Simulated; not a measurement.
# SnH+ (singlet): one geometry, many settings at distance Sn1–H2 = 3.801 Å

Aim: run SnH+ (singlet) at one geometry under a spread of methods and options, and see what each costs and gives.

Computed with an electronic-structure code, Gaussian basis. Level: the settings change from run to run.

17 further runs of the same task are left out: 15 that didn't finish, 2 set aside as unsound or not needed.

## (1) The system

The geometry derives from a PBE0/def2-TZVP stationary point (not a proven minimum). One bond is set to the value named and the two fragments are kept rigid. No spin-orbit coupling is included. Elements past krypton take def2 core potentials.

2 atoms, charge 1, spin multiplicity 1.

Atoms are counted from 1 here; the program's logs count them from 0.

No contacts short enough for the rule that draws bonds.

## (2) CCSD on RHF/def2-TZVPP

in.yaml reads:

```yaml
crystal:
  periodic: [false, false, false]
  atoms:
    - {symbol: Sn, position_ang: [0.000000, 0.000000, 0.000000]}
    - {symbol: H, position_ang: [0.000000, 0.000000, 3.801000]}
basis:
  gaussian: {orbitals: def2-TZVPP, fitting: {mean_field: def2-universal-jkfit}}
total_charge: 1
magnetization: {spin_polarized: false}
correlation: {method: ccsd, electrons: valence}
```

Launch:

```sh
$ dft run in.yaml --threads 1 --pin off --events-out ev --progress --plain --max-ram 2393MiB
```

The log of the run (excerpt; [...] marks lines left out):

```text
Functional definition: HF
  name "HF"
  cite "Fock, Z. Phys. 61, 126 (1930) doi:10.1007/BF01340294"
  parent pbe
[...]
236 factors; integrals over basis functions are off by at most 1.6e0 eV
[...]
mean field -5808.99121586 eV, -213.4764897072 hartree, gradient 1.3e-6 eV, S^2 0.000000; 3 other end points of the search recorded, 0 dependent functions left out; unrestricted orbitals would lower it
[...]
determinant -5808.99121586 eV, -213.4764897072 hartree, with singles and doubles -5818.56433759 eV, -213.8282954418 hartree
determinant -5806.58315159 eV, -213.3879949777 hartree, with singles and doubles -5817.12684081 eV, -213.7754684096 hartree
unrestricted determinant -5812.04139360 eV, -213.5885816716 hartree, S^2 1.0106
4 core orbitals not correlated: weight in the atoms' cores, before any rotation towards them, 1.000 or more for the frozen orbitals, at most 0.000 for the correlated occupied ones
reference -5808.99121586 eV, -213.4764897072 hartree; 7, 7 occupied and 53, 53 virtual orbitals, 236 factors
second order -8.51792016 eV of doubles, -0.00000000 eV of singles
cycle   1  -7.97292677 eV  change   -7.5e-1 eV  update   1.4e-1
[...]
cycle  16  -9.50911487 eV  change   -7.8e-7 eV  update   2.1e-7
WARN: these amplitudes may be one of several solutions (largest doubles amplitude 0.67, level shift 5.26 eV)
Total energy: -5818.50033073 eV, -213.8259432332 hartree
```

Wall time 3.6 s (1 thread of Arm Neoverse V1, shared host).

From the report: correlation -9.5091 eV; T1 0.036; largest double amplitude 0.67. The report flags that the cluster equations may have other roots.

## (3) HF/def2-mTZVP

in.yaml reads:

```yaml
crystal:
  periodic: [false, false, false]
  atoms:
    - {symbol: Sn, position_ang: [0.000000, 0.000000, 0.000000]}
    - {symbol: H, position_ang: [0.000000, 0.000000, 3.801000]}
basis:
  gaussian: {orbitals: def2-mTZVP}
total_charge: 1
magnetization: {spin_polarized: false}
hamiltonian: {xc: hf}
output: {orbitals: {seedname: orbitals}}
```

Same command.

The log of the run:

```text
Functional definition: HF
  name "HF"
  cite "Fock, Z. Phys. 61, 126 (1930) doi:10.1007/BF01340294"
  parent pbe
  exchange = exact_x
  correlation = 0
467 factors; integrals over basis functions are off by at most 1.6e-4 eV
mean field evaluation 1: about -5806.0109 eV, gradient 1.4e1 eV
mean field evaluation 2: about -5806.0108 eV, gradient 1.4e1 eV
mean field evaluation 4: about -5808.9182 eV, gradient 2.5e0 eV
mean field evaluation 8: about -5808.9677 eV, gradient 1.7e-1 eV
mean field evaluation 16: about -5802.9925 eV, gradient 1.1e1 eV
mean field -5808.96799134 eV, -213.4756362217 hartree, gradient 2.1e-5 eV, S^2 0.000000; 0 other end points of the search recorded, 0 dependent functions left out
reference -5808.96799134 eV, -213.4756362217 hartree; 11, 11 occupied and 28, 28 virtual orbitals, 467 factors
Total energy: -5808.96799134 eV, -213.4756362217 hartree
```

Wall time 0.45 s (1 thread of Arm Neoverse V1, shared host).

## (4) HF/def2-SVPD

Edit in.yaml of step 3 so:

```diff
@@ -6,3 +6,3 @@
 basis:
-  gaussian: {orbitals: def2-mTZVP}
+  gaussian: {orbitals: def2-SVPD}
 total_charge: 1
```

Same command.

The log of the run:

```text
Functional definition: HF
  name "HF"
  cite "Fock, Z. Phys. 61, 126 (1930) doi:10.1007/BF01340294"
  parent pbe
  exchange = exact_x
  correlation = 0
505 factors; integrals over basis functions are off by at most 2.5e-4 eV
mean field evaluation 1: about -5805.7119 eV, gradient 1.4e1 eV
mean field evaluation 2: about -5805.7120 eV, gradient 1.4e1 eV
mean field evaluation 4: about -5808.8627 eV, gradient 2.3e0 eV
mean field evaluation 8: about -5808.9194 eV, gradient 1.0e-4 eV
mean field evaluation 16: about -5808.5716 eV, gradient 1.4e0 eV
mean field -5808.91935569 eV, -213.4738488947 hartree, gradient 9.1e-6 eV, S^2 0.000000; 0 other end points of the search recorded, 0 dependent functions left out
reference -5808.91935569 eV, -213.4738488947 hartree; 11, 11 occupied and 29, 29 virtual orbitals, 505 factors
Total energy: -5808.91935569 eV, -213.4738488947 hartree
```

It took 0.39 s on 1 thread of Arm Neoverse V1, shared host.

## (5) CISD/def2-TZVP

in.yaml reads:

```yaml
crystal:
  periodic: [false, false, false]
  atoms:
    - {symbol: Sn, position_ang: [0.000000, 0.000000, 0.000000]}
    - {symbol: H, position_ang: [0.000000, 0.000000, 3.801000]}
basis:
  gaussian: {orbitals: def2-TZVP}
total_charge: 1
correlation: {active_space: {ras: {orbitals: [2, 0, 45], electrons: 4, max_holes: 2, max_particles: 2}, fixed_orbitals: true}}
```

Same command.

The log of the run:

```text
Functional definition: HF
  name "HF"
  cite "Fock, Z. Phys. 61, 126 (1930) doi:10.1007/BF01340294"
  parent pbe
  exchange = exact_x
  correlation = 0
530 factors; integrals over basis functions are off by at most 2.0e-4 eV
mean field evaluation 1: about -5806.0194 eV, gradient 1.4e1 eV
mean field evaluation 2: about -5806.0190 eV, gradient 1.4e1 eV
mean field evaluation 4: about -5808.9097 eV, gradient 2.8e0 eV
mean field evaluation 8: about -5808.9769 eV, gradient 8.4e-2 eV
mean field evaluation 16: about -5808.3714 eV, gradient 5.3e0 eV
mean field -5808.97691568 eV, -213.4759641853 hartree, gradient 2.0e-6 eV, S^2 0.000000; 2 other end points of the search recorded, 0 dependent functions left out
reference -5808.97691568 eV, -213.4759641853 hartree; 11, 11 occupied and 45, 45 virtual orbitals, 530 factors
state -5812.81802154 eV, -213.6171222219 hartree
Total energy: -5812.81802154 eV, -213.6171222219 hartree
```

Run time: 1.3 s. Hardware: 1 thread of Arm Neoverse V1, shared host.

From the report: 3,127 determinants.

## (6) MP2 on RHF/def2-TZVPP

in.yaml reads:

```yaml
crystal:
  periodic: [false, false, false]
  atoms:
    - {symbol: Sn, position_ang: [0.000000, 0.000000, 0.000000]}
    - {symbol: H, position_ang: [0.000000, 0.000000, 3.801000]}
basis:
  gaussian: {orbitals: def2-TZVPP}
total_charge: 1
magnetization: {spin_polarized: false}
correlation: {method: mp2, electrons: outside_noble_gas}
accuracy: high
scf: {lower_state_search: light}
output: {forces: true}
```

The command is unchanged.

The log of the run (excerpt; [...] marks lines left out):

```text
Functional definition: HF
  name "HF"
  cite "Fock, Z. Phys. 61, 126 (1930) doi:10.1007/BF01340294"
  parent pbe
[...]
981 factors; integrals over basis functions are off by at most 3.5e-9 eV
[...]
mean field -5808.99203428 eV, -213.4765197836 hartree, gradient 6.9e-8 eV, S^2 0.000000; 2 other end points of the search recorded, 0 dependent functions left out; unrestricted orbitals would lower it
[...]
unrestricted determinant -5812.04246914 eV, -213.5886211971 hartree, S^2 1.0106
9 core orbitals not correlated: weight in the atoms' cores, before any rotation towards them, 1.000 or more for the frozen orbitals, at most 0.000 for the correlated occupied ones
reference -5808.99203428 eV, -213.4765197836 hartree; 2, 2 occupied and 53, 53 virtual orbitals, 981 factors
second order -2.58411265 eV of doubles, -0.00000000 eV of singles
[...]
WARN: the method's energy lies above the unrestricted determinant's, so it is not that of the lowest state
Total energy: -5811.57614693 eV, -213.5714841720 hartree
Atom 0 at     0.000000     0.000000     0.000000 Å, force    -0.000000    -0.000000     0.643625 eV/Å
Atom 1 at     0.000000     0.000000     3.801000 Å, force     0.000000     0.000000    -0.643625 eV/Å
Dipole moment:    -0.000000    -0.000000     0.013665 e Å
```

Run time: 3 s. Hardware: 1 thread of Arm Neoverse V1, shared host.

The report marks this result as in doubt.

## (7) All runs side by side

Where basis and cores are those of an earlier FCI/def2-TZVPP run (-5813.3211 eV), and the state is the same kind, the miss against it is given. † marks a result that the program doubts.

```tsv
level	correlated	functions	energy (eV)	from FCI (meV)	time
CCSD on RHF/def2-TZVPP †	valence	64	-5818.5003		3.6 s
HF/def2-mTZVP		39	-5808.9680		0.45 s
HF/def2-SVPD		40	-5808.9194		0.39 s
CISD/def2-TZVP	outside noble gas	56	-5812.8180		1.3 s
MP2 on RHF/def2-TZVPP †	outside noble gas	64	-5811.5761	1744.9	3 s
```

## (8) Summary of results

```
quantity                            value
    runs                                5
quickest             HF/def2-SVPD, 0.39 s
 slowest  CCSD on RHF/def2-TZVPP †, 3.6 s
```

**Reading.** Total energies in different bases, with other cores or another treatment of relativity can't be set against each other. CCSD on RHF/def2-TZVPP † took 9 times as long as HF/def2-SVPD; the jobs differ in more than the method.
